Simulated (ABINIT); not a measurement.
# MgSi (P4/mmm) in ABINIT: further runs

Runs on MgSi. Level: PBE. Tasks: single point, relaxation of the atoms.

Everything below comes from runs of ABINIT 10.8.3 (patched build). Logs are shortened: lines on timing, memory, paths and dates and some standing lists are left out, and cuts for length are marked. The log counts tension as positive stress, the text compression.

## 1. The undisturbed crystal

It takes space group P4/mmm (No. 123, tetragonal). The conventional cell has a = 2.908 Å, b = 2.908 Å, c = 4.103 Å, α = 90.00°, β = 90.00°, γ = 90.00°. Around Si (site symmetry 4/mmm) lie 8 Mg at 2.90 Å and 4 Si at 2.91 Å. Mg (site symmetry 4/mmm) is surrounded by 8 Si at 2.90 Å and 4 Mg at 2.91 Å.

The cell comes from a database or a generator and needn't be the stable form of this composition.

## 2. Single point, PBE, 17.35 Å³/atom (shear strain of 0 %)

File run.abi:

```
# Pseudopotentials
pp_dirpath "./"
pseudos "Si.GGA_PBE-JTH.xml, Mg.GGA_PBE-JTH.xml"

# Structure
acell 3*1.0 Angstrom
rprim
     2.9083940000     0.0000000000     0.0000000000
     0.0000000000     2.9083940000     0.0000000000
     0.0000000000     0.0000000000     4.1034270000
ntypat 2
znucl 14 12
natom 2
typat 1 2
xcart
     1.4541970000     1.4541970000     2.0517135000
     0.0000000000     0.0000000000     0.0000000000 Angstrom

# Plane-wave basis
ecut 19.0
pawecutdg 38.0
pawxcdev 0

# k points
kptopt 1
ngkpt 7 7 6
nshiftk 1
shiftk 0.0 0.0 0.0

# Exchange and correlation
ixc 11

# Bands and occupations
nband 11
occopt 3
tsmear 0.00183747

# SCF cycle
nstep 100
tolvrs 1.0e-9

# Output
iomode 3
prtwf 0
prteig 0
prtebands 0
enunit 1
prtden 1
prtvha 1
prtvclmb 1
prtpot 1
```

Potentials or basis: JTH PAW PBE v2.0.

Run with:

```
> abinit run.abi > log 2>&1
```

run.abo:

```text
.Version 10.8.3 of ABINIT
 Symmetries : space group P4/m m m (#123); Bravais tP (primitive tetrag.)
================================================================================
 Values of the parameters that define the memory need of the present run
     intxc =       0    ionmov =       0      iscf =      17    lmnmax =       8
     lnmax =       4     mgfft =      32  mpssoang =       2    mqgrid =    3001
     natom =       2  nloc_mem =       2    nspden =       1   nspinor =       1
    nsppol =       1      nsym =      16    n1xccc =       1    ntypat =       2
    occopt =       3   xclevel =       2
       mpw =         939          nfft =       18432          nkpt =          40
 PAW method is used; the additional fine FFT grid is defined by:
   mgfftf=        45    nfftf =     46080
================================================================================
================================================================================

--------------------------------------------------------------------------------
------------- Echo of variables that govern the present computation ------------
--------------------------------------------------------------------------------
 -outvars: echo values of preprocessed input variables --------
            acell      1.8897261259E+00  1.8897261259E+00  1.8897261259E+00 Bohr
              amu      2.80855000E+01  2.43050000E+01
             ecut      1.90000000E+01 Hartree
           enunit           1
              ixc          11
         kptrlatt        7    0    0      0    7    0      0    0    6
          kptrlen      3.84724769E+01
            natom           2
            nband          11
            ngfft          24      24      32
          ngfftdg          32      32      45
             nkpt          40
            nstep         100
             nsym          16
           ntypat           2
           occopt           3
        pawecutdg      3.80000000E+01 Hartree
         pawxcdev           0
        prtebands           0
           prteig           0
           prtpot           1
         prtvclmb           1
           prtvha           1
            prtwf           0
            rprim      2.9083940000E+00  0.0000000000E+00  0.0000000000E+00
                       0.0000000000E+00  2.9083940000E+00  0.0000000000E+00
                       0.0000000000E+00  0.0000000000E+00  4.1034270000E+00
          spgroup         123
           tolvrs      1.00000000E-09
           tsmear      1.83747000E-03 Hartree
            typat      1  2
           useylm           1
           xangst      1.4541970000E+00  1.4541970000E+00  2.0517135000E+00
                       0.0000000000E+00  0.0000000000E+00  0.0000000000E+00
            xcart      2.7480340631E+00  2.7480340631E+00  3.8771766038E+00
                       0.0000000000E+00  0.0000000000E+00  0.0000000000E+00
             xred      5.0000000000E-01  5.0000000000E-01  5.0000000000E-01
                       0.0000000000E+00  0.0000000000E+00  0.0000000000E+00
            znucl       14.00000   12.00000

[... 136 lines left out ...]
       0.500000000000      0.500000000000      0.500000000000
       0.000000000000      0.000000000000      0.000000000000
 rms dE/dt=  0.0000E+00; max dE/dt=  0.0000E+00; dE/dt below (all hartree)
    1       0.000000000000      0.000000000000      0.000000000000
    2       0.000000000000      0.000000000000      0.000000000000

 cartesian coordinates (angstrom) at end:
    1      1.45419700000000     1.45419700000000     2.05171350000000
    2      0.00000000000000     0.00000000000000     0.00000000000000

 cartesian forces (hartree/bohr) at end:
    1     -0.00000000000000    -0.00000000000000    -0.00000000000000
    2     -0.00000000000000    -0.00000000000000    -0.00000000000000
 frms,max,avg= 0.0000000E+00 0.0000000E+00   0.000E+00  0.000E+00  0.000E+00 h/b

 cartesian forces (eV/Angstrom) at end:
    1     -0.00000000000000    -0.00000000000000    -0.00000000000000
    2     -0.00000000000000    -0.00000000000000    -0.00000000000000
 frms,max,avg= 0.0000000E+00 0.0000000E+00   0.000E+00  0.000E+00  0.000E+00 e/A
 length scales=  1.889726125908  1.889726125908  1.889726125908 bohr
              =  1.000000000000  1.000000000000  1.000000000000 angstroms
 Fermi (or HOMO) energy (eV) =   6.97319   Average Vxc (eV)=  -9.81914
 Eigenvalues (   eV  ) for nkpt=  40  k points:
 kpt#   1, nband= 11, wtk=  0.00340, kpt=  0.0000  0.0000  0.0000 (reduced coord)
 -69.16160  -35.90100  -35.90100  -35.89914   -4.31854    4.11725    5.98927   11.27685
  11.27685   12.43554   15.33084
 prteigrs : prtvol=0 or 1, do not print more k-points.

--- !EnergyTerms
iteration_state     : {dtset: 1, }
comment             : Components of total free energy in Hartree
kinetic             :  4.95403851200820E+00
hartree             :  1.61873891772628E+01
xc                  : -3.59600662660194E+00
Ewald energy        : -3.15444732161606E+01
psp_core            :  9.76164925688200E-01
local_psp           : -4.72076870787900E+01
PAW spherical_terms : -7.32422778018266E+00
internal            : -6.75548020867760E+01
'-kT*entropy'       : -1.53406121256089E-04
total_energy        : -6.75549554928972E+01
total_energy_eV     : -1.83826398674728E+03
...

--- !EnergyTermsDC
iteration_state     : {dtset: 1, }
comment             : '"Double-counting" decomposition of free energy'
band_energy         : -1.24874692244094E+01
Ewald energy        : -3.15444732161606E+01
psp_core            :  9.76164925688200E-01
xc_dc               : -1.65168240394689E+01
PAW spherical_terms : -7.98219471405515E+00
internal            : -6.75547962684060E+01
'-kT*entropy'       : -1.53406121256089E-04
total_energy_dc     : -6.75549496745272E+01
total_energy_dc_eV  : -1.83826382842137E+03
...

--- !EnergyTermsWithPAWCore
iteration_state     : {dtset: 1, }
comment             : 'Components of total free energy, including PAW core contributions'
Total energy        : -4.90363614403660E+02
Total energy DC     : -4.90363608585290E+02
Total energy (eV)   : -1.33434737125133E+04
Total energy DC (eV): -1.33434735541874E+04
...

 Cartesian components of stress tensor (hartree/bohr^3)
  sigma(1 1)=  3.65505262E-05  sigma(3 2)=  0.00000000E+00
  sigma(2 2)=  3.65505262E-05  sigma(3 1)=  0.00000000E+00
  sigma(3 3)= -1.55090790E-05  sigma(2 1)=  0.00000000E+00

-Cartesian components of stress tensor (GPa)         [Pressure= -5.6480E-01 GPa]
- sigma(1 1)=  1.07535361E+00  sigma(3 2)=  0.00000000E+00
- sigma(2 2)=  1.07535361E+00  sigma(3 1)=  0.00000000E+00
- sigma(3 3)= -4.56292859E-01  sigma(2 1)=  0.00000000E+00

== END DATASET(S) ==============================================================
================================================================================

 -outvars: echo values of variables after computation  --------
            acell      1.8897261259E+00  1.8897261259E+00  1.8897261259E+00 Bohr
           etotal     -6.7554949675E+01
            fcart     -0.0000000000E+00 -0.0000000000E+00 -0.0000000000E+00
                      -0.0000000000E+00 -0.0000000000E+00 -0.0000000000E+00
            rprim      2.9083940000E+00  0.0000000000E+00  0.0000000000E+00
                       0.0000000000E+00  2.9083940000E+00  0.0000000000E+00
                       0.0000000000E+00  0.0000000000E+00  4.1034270000E+00
           strten      3.6550526168E-05  3.6550526168E-05 -1.5509079050E-05
                       0.0000000000E+00  0.0000000000E+00  0.0000000000E+00
           xangst      1.4541970000E+00  1.4541970000E+00  2.0517135000E+00
                       0.0000000000E+00  0.0000000000E+00  0.0000000000E+00
             xred      5.0000000000E-01  5.0000000000E-01  5.0000000000E-01
                       0.0000000000E+00  0.0000000000E+00  0.0000000000E+00
 Calculation completed.
```

It took 23 s on 1 thread of Arm Neoverse V1, shared host; peak memory 0.1 GiB.

Results:

```
Free energy                                           : -1838.2638 eV
Pressure                                              : -0.6 GPa
Band gap on the k mesh                                : none (metal or under the smearing width)
Valence electrons inside the program's atomic spheres : Si 1.44; Mg 8.24
```

## 3. Relaxation of the atoms, PBE, 17.35 Å³/atom (shear strain of -4 %)

File run.abi:

```
# Pseudopotentials
pp_dirpath "./"
pseudos "Si.GGA_PBE-JTH.xml, Mg.GGA_PBE-JTH.xml"

# Structure
acell 3*1.0 Angstrom
rprim
     2.9083940000    -0.0581678800     0.0000000000
    -0.0581678800     2.9083940000     0.0000000000
     0.0000000000     0.0000000000     4.1034270000
ntypat 2
znucl 14 12
natom 2
typat 1 2
xcart
     1.4251130600     1.4251130600     2.0517135000
     0.0000000000     0.0000000000     0.0000000000 Angstrom
chkprim 0
chksymtnons 0
tolsym 1.0e-6

# Plane-wave basis
ecut 19.0
pawecutdg 38.0
pawxcdev 0

# k points
kptopt 1
ngkpt 7 7 6
nshiftk 1
shiftk 0.0 0.0 0.0

# Exchange and correlation
ixc 11

# Bands and occupations
nband 11
occopt 3
tsmear 0.00183747

# SCF cycle
nstep 100
tolvrs 1.0e-9

# Output
iomode 3
prtwf 0
prtden 0
prteig 0
prtebands 0
enunit 1

# Relaxation
ionmov 2
ntime 60
tolmxf 0.0001
```

Potentials or basis: JTH PAW PBE v2.0.

Run with:

```
> abinit run.abi > log 2>&1
```

Wall time 26 s (1 thread of Arm Neoverse V1, shared host); peak memory 0.1 GiB.

The run converged. Its results:

* Free energy: -1838.2615 eV
* Pressure after relaxing: -0.5 GPa
* Band gap on the k mesh: none (metal or under the smearing width)
* Valence electrons inside the program's atomic spheres: Si 1.44; Mg 8.24

Caveat: the relaxation stopped at its first step, so nothing moved.
